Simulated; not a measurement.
**BAs: response to strain**

Aim: deform BAs (equal xx and yy strain of +3 %) and compute stress, forces and field gradients with LAPW, PAW and all-electron datasets made for the crystal.

Program: an electronic-structure code. Level of theory: DFT PBE, scalar-relativistic. These are calculated values, not measurements.

## 1. The starting structure

Symmetry: F-43m, No. 216, cubic system. Conventional cell: a = 4.777 Å, b = 4.777 Å, c = 4.777 Å, α = 90.00°, β = 90.00°, γ = 90.00°. B (site symmetry -43m) is surrounded by 4 As at 2.07 Å. Around As (site symmetry -43m) lie 4 B at 2.07 Å.

Structure file:

```cif
data_structure
_symmetry_space_group_name_H-M 'P 1'
_symmetry_Int_Tables_number 1
_cell_length_a 3.3778
_cell_length_b 3.3778
_cell_length_c 3.3778
_cell_angle_alpha 60.000
_cell_angle_beta 60.000
_cell_angle_gamma 60.000
_cell_volume 27.25
loop_
_atom_site_label
_atom_site_type_symbol
_atom_site_fract_x
_atom_site_fract_y
_atom_site_fract_z
_atom_site_occupancy
B1 B 0.00000 0.00000 0.00000 1
As1 As 0.75000 0.75000 0.75000 1
```

Atoms are numbered in the order of the input: B1, As2.

## 2. The deformed structure

Space group F-43m before, I-4m2 after.

## 3. Full-potential LAPW

The input, input.yaml:

```yaml
crystal:
  lattice:
    - [0.0, 2.460155, 2.3885]
    - [2.460155, 0.0, 2.3885]
    - [2.460155, 2.460155, 0.0]
  atoms:
    - { symbol: B, position: [0.0, 0.0, 0.0] }
    - { symbol: As, position: [0.75, 0.75, 0.75] }
kpoints:
  mp_grid: { grid: [15, 15, 15] }
  band_path:
    path:
      - [0.0, 0.0, 0.0]
      - [0.0, 0.5, 0.5]
      - [0.25, 0.75, 0.5]
      - [0.0, 0.5, 0.0]
      - [0.0, 0.0, 0.0]
      - [0.5, 0.5, 0.0]
      - [0.3826125, 0.6173875, 0.0]
      - [-0.3826125, 0.3826125, 0.0]
      - [0.0, 0.0, 0.0]
    npoints: 5
scf:
  occupations: { method: fermi_dirac, width: 0.03 }
hamiltonian:
  xc: pbe
  pseudopotentials: { kind: all_electron, lapw: { basis_error: 0.00025 } }
output:
  forces: true
  stress: true
  eigenvalues: true
```

On the command line:

```
dft run input.yaml --threads 1 --pin off --max-ram 3072MiB --backend cpu --events-out ev --progress --plain --runs-dir out
```

Log, cut to the lines that bear on the results:

```text
LAPW: plane waves up to 9.668 Å⁻¹, error target 2.5e-4 eV per atom; small_component_spin mean_spin; B in spheres of 0.879 Å, 5 of its electrons in bands, Dirac shells []; As in spheres of 1.231 Å, 23 of its electrons in bands, Dirac shells []
[...]
Pseudopotentials: kind: all_electron
Pseudopotential: B, LAPW, valence charge 5, Koelling and Harmon's equation, gaussian nucleus
Pseudopotential: As, LAPW, valence charge 23, Koelling and Harmon's equation, gaussian nucleus
Functional definition: PBE
[...]
Crystal: 2 atoms, lattice volume = 28.912 Å³
Basis set: ecut = 356.12587126050255 eV, 443 PW (Γ), exchange–correlation at level 2
Bands: 18, of which v1, the nominal top of the filled ones, is band 14 counted from 1 (13 counted from 0)
Symmetry: 8 space group operations
Space group: I-4m2 (ITA 119), of the structure as read, at distance tolerance 3.1e-5 Å
k-points: 288 of 3375 (time reversal used)
[...]
SCF iter   1: F=—  HF=-62200.660695 eV  |F-HF|=—  |Δ(HF+E_count)|=         —  Δρ=6.40e-2  dr2=1.58e0  ethr=5.65e-3  ⟨swp⟩=2.0  Hψ=34481  notcnv=0
[...]
the basis was enlarged: its passes take 256.4 KiB over the memory plan, 1 of 1 planned eigensolver slots
[...]
SCF iter   7: F=-62200.146092 eV  HF=-62200.146092 eV  |F-HF|=1.58e-8  |Δ(HF+E_count)|=   1.75e-6  Δρ=6.68e-6  dr2=1.15e-8  ethr=4.17e-9  ⟨swp⟩=3.0  Hψ=14644  notcnv=0
[...]
NSCF: frozen V_eff on 41 k-points
SCF converged after 7 iterations
Free energy (F): -62200.146092 eV
[...]
E sigma→0 (E₀):  -62200.146092 eV
Fermi energy:    11.349527 eV
[...]
--- Forces (eV/Å), atoms counted from 1 ---
  atom   1  B     -0.00000000    -0.00000000     0.00000000
  atom   2  As     0.00000000    -0.00000000    -0.00000000
[...]
--- Stress (GPa, compression-positive) ---
       -6.595123      -0.000000      -0.000000
       -0.000000      -6.595123       0.000000
       -0.000000       0.000000      -1.045141
  P = ⅓ Tr σ = -4.7451 GPa (-47.451 kbar)
--- Band table (eV; the first three rows and the last of 288) ---
  k-point 0: bands = ["-174.5532", "-163.1784", "-117.9286", "-117.9246", "-117.9246", "-24.9816", "-24.9816", "-24.9779", "-24.9644", "-24.9617", "-4.1018", "10.6821", "10.6821", "10.9495", "13.8615", "14.0518", "14.0518", "14.7086"]
[...]
```

It took 52 s on 1 thread of Intel Xeon Platinum 8488C (Sapphire Rapids), shared host; peak memory 0.7 GiB.

This run gives: pressure -4.75 GPa; gap 0.82 eV, indirect from Γ to Γ–M.

## 4. PAW on the default files

The input, input.yaml:

```yaml
crystal:
  lattice:
    - [0.0, 2.460155, 2.3885]
    - [2.460155, 0.0, 2.3885]
    - [2.460155, 2.460155, 0.0]
  atoms:
    - { symbol: B, position: [0.0, 0.0, 0.0] }
    - { symbol: As, position: [0.75, 0.75, 0.75] }
kpoints:
  mp_grid: { grid: [15, 15, 15] }
scf:
  occupations: { method: fermi_dirac, width: 0.03 }
hamiltonian:
  xc: pbe
  pseudopotentials: { kind: paw }
output:
  forces: true
  stress: true
  eigenvalues: true
  efg: { contact_densities: true }
```

On the command line:

```
dft run input.yaml --threads 1 --pin off --max-ram 3072MiB --backend cpu --events-out ev --progress --plain --runs-dir out
```

Log, cut to the lines that bear on the results:

```text
[...]
Pseudopotentials: kind: paw
Pseudopotential: B, paw, valence charge 3, recommended cutoff 420 eV (normal)
Pseudopotential: As, paw, valence charge 15, recommended cutoff 420 eV (normal)
[... 1 set-up line as earlier in the session ...]
[...]
Crystal: 2 atoms, lattice volume = 28.912 Å³
Basis set: ecut = 420 eV, 551 PW (Γ), exchange–correlation on 48×48×48 points (8 copies of the dense FFT grid, shifted against one another)
Bands: 13, of which v1, the nominal top of the filled ones, is band 9 counted from 1 (8 counted from 0)
[... 2 set-up lines as earlier in the session ...]
k-points: 288 of 3375 (time reversal used)
[...]
SCF iter   1: F=—  HF=-5012.078578 eV  |F-HF|=—  |Δ(HF+E_count)|=         —  Δρ=6.96e-4  dr2=4.85e-5  ethr=1.77e-3  ⟨swp⟩=5.8  Hψ=21528  notcnv=0
[...]
--- Forces (eV/Å), atoms counted from 1 ---
  atom   1  B     -0.00000000     0.00000000     0.00000000
  atom   2  As    -0.00000000    -0.00000000     0.00000000
[...]
--- Stress (GPa, compression-positive) ---
       -6.564189      -0.000000      -0.000000
        0.000000      -6.564189       0.000000
        0.000000       0.000000      -1.019219
  P = ⅓ Tr σ = -4.7159 GPa (-47.159 kbar)
--- PAW observables at the nuclei: V_zz in 10²¹ V/m², potentials from the cell's mean, atoms counted from 1 ---
  atom   1  B  V_zz =    -0.019476   η = 0.0000   by run symmetry: allowed
            electrostatic potential = -325.616647 V   contact ρ = 486.363121 e/Å³
  atom   2  As V_zz =    -0.302804   η = 0.0000   by run symmetry: allowed
            electrostatic potential = -4515.352904 V   contact ρ = 235483.150749 e/Å³
--- Band table (eV; the first three rows and the last of 288) ---
  k-point 0: bands = ["-25.5331", "-25.5331", "-25.5292", "-25.5156", "-25.5126", "-4.6712", "10.1174", "10.1174", "10.3847", "13.2939", "13.4843", "13.4843", "14.1335"]
[...]
```

Wall time 6.7 s (1 thread of Intel Xeon Platinum 8488C (Sapphire Rapids), shared host); peak memory 0.5 GiB.

Result: pressure -4.72 GPa; gap on the k mesh 0.82 eV (an odd mesh misses the zone boundary); Vzz B1 -0.02 (η = 0.00), As2 -0.30 (η = 0.00) (10²¹ V/m²).

## 5. Datasets made for this crystal

Changes to input.yaml since step 4:

```diff
@@ -14,3 +14,3 @@
   xc: pbe
-  pseudopotentials: { kind: paw }
+  pseudopotentials: { kind: all_electron, datasets: crystal }
 output:
```

On the command line:

```
dft run input.yaml --threads 1 --pin off --max-ram 3072MiB --backend cpu --events-out ev --progress --plain --runs-dir out
```

Log, cut to the lines that bear on the results:

```text
[...]
[... 1 set-up line as earlier in the session ...]
Pseudopotential: B, paw, valence charge 3, recommended cutoff 240 eV (normal), Koelling and Harmon's equation, gaussian nucleus
Pseudopotential: As, paw, valence charge 15, recommended cutoff 240 eV (normal), Koelling and Harmon's equation, gaussian nucleus
[... 1 set-up line as earlier in the session ...]
[...]
Crystal: 2 atoms, lattice volume = 28.912 Å³
Basis set: ecut = 240 eV, 259 PW (Γ), exchange–correlation on 40×40×40 points (8 copies of the dense FFT grid, shifted against one another)
Bands: 8, of which v1, the nominal top of the filled ones, is band 4 counted from 1 (3 counted from 0)
[... 2 set-up lines as earlier in the session ...]
k-points: 288 of 3375 (time reversal used)
[...]
--- Forces (eV/Å), atoms counted from 1 ---
  atom   1  B     -0.00000000     0.00000000     0.00000000
  atom   2  As     0.00000000     0.00000000    -0.00000000
[...]
--- Stress (GPa, compression-positive) ---
       -6.595481      -0.000000       0.000000
       -0.000000      -6.595481       0.000000
       -0.000000       0.000000      -1.045793
  P = ⅓ Tr σ = -4.7456 GPa (-47.456 kbar)
  It holds what live shells' own plane waves past their cutoff add
--- PAW observables at the nuclei: V_zz in 10²¹ V/m², potentials from the cell's mean, atoms counted from 1 ---
  atom   1  B  V_zz =    -0.017170   η = 0.0000   by run symmetry: allowed
            electrostatic potential = -325.707552 V   contact ρ = 486.385707 e/Å³
  atom   2  As V_zz =    -0.290101   η = 0.0000   by run symmetry: allowed
            electrostatic potential = -4515.254493 V   contact ρ = 235554.453803 e/Å³
--- Band table (eV; the first three rows and the last of 288) ---
  k-point 0: bands = ["-4.1017", "10.6821", "10.6821", "10.9495", "13.8615", "14.0518"]
[...]
```

Wall time 14 s (1 thread of Intel Xeon Platinum 8488C (Sapphire Rapids), shared host); peak memory 0.61 GiB.

In short: pressure -4.75 GPa; gap on the k mesh 0.82 eV (an odd mesh misses the zone boundary); Vzz B1 -0.02 (η = 0.00), As2 -0.29 (η = 0.00) (10²¹ V/m²).

## 6. Side by side

Stress (GPa, compression positive):

```
          method     xx     yy     zz    yz    xz    xy
            LAPW  -6.60  -6.60  -1.05  0.00  0.00  0.00
             PAW  -6.56  -6.56  -1.02  0.00  0.00  0.00
crystal datasets  -6.60  -6.60  -1.05  0.00  0.00  0.00
```

| method | pressure (GPa) | gap on the k mesh (eV) | Vzz B1 (10²¹ V/m²) | Vzz As2 (10²¹ V/m²) | SCF cycles, all passes |
| --- | --- | --- | --- | --- | --- |
| LAPW | -4.75 | 0.82 | – | – | 7 |
| PAW | -4.72 | 0.82 | -0.02 | -0.30 | 6 |
| crystal datasets | -4.75 | 0.82 | -0.02 | -0.29 | 7 |

## 7. Summary of results

```
                                 quantity                                              value
                                 pressure  LAPW -4.75, PAW -4.72, crystal datasets -4.75 GPa
largest shear or deviatoric stress (LAPW)                                           3.70 GPa
```

In words: The largest part of the stress beyond the pressure is 3.70 GPa in size, in the zz component; the atoms are carried along and not relaxed. No run of the undeformed cell stands beside it, so the pressure holds what the given cell had before the change. PAW: stress within 0.03 GPa of LAPW. Crystal datasets: stress within 0.01 GPa of LAPW.
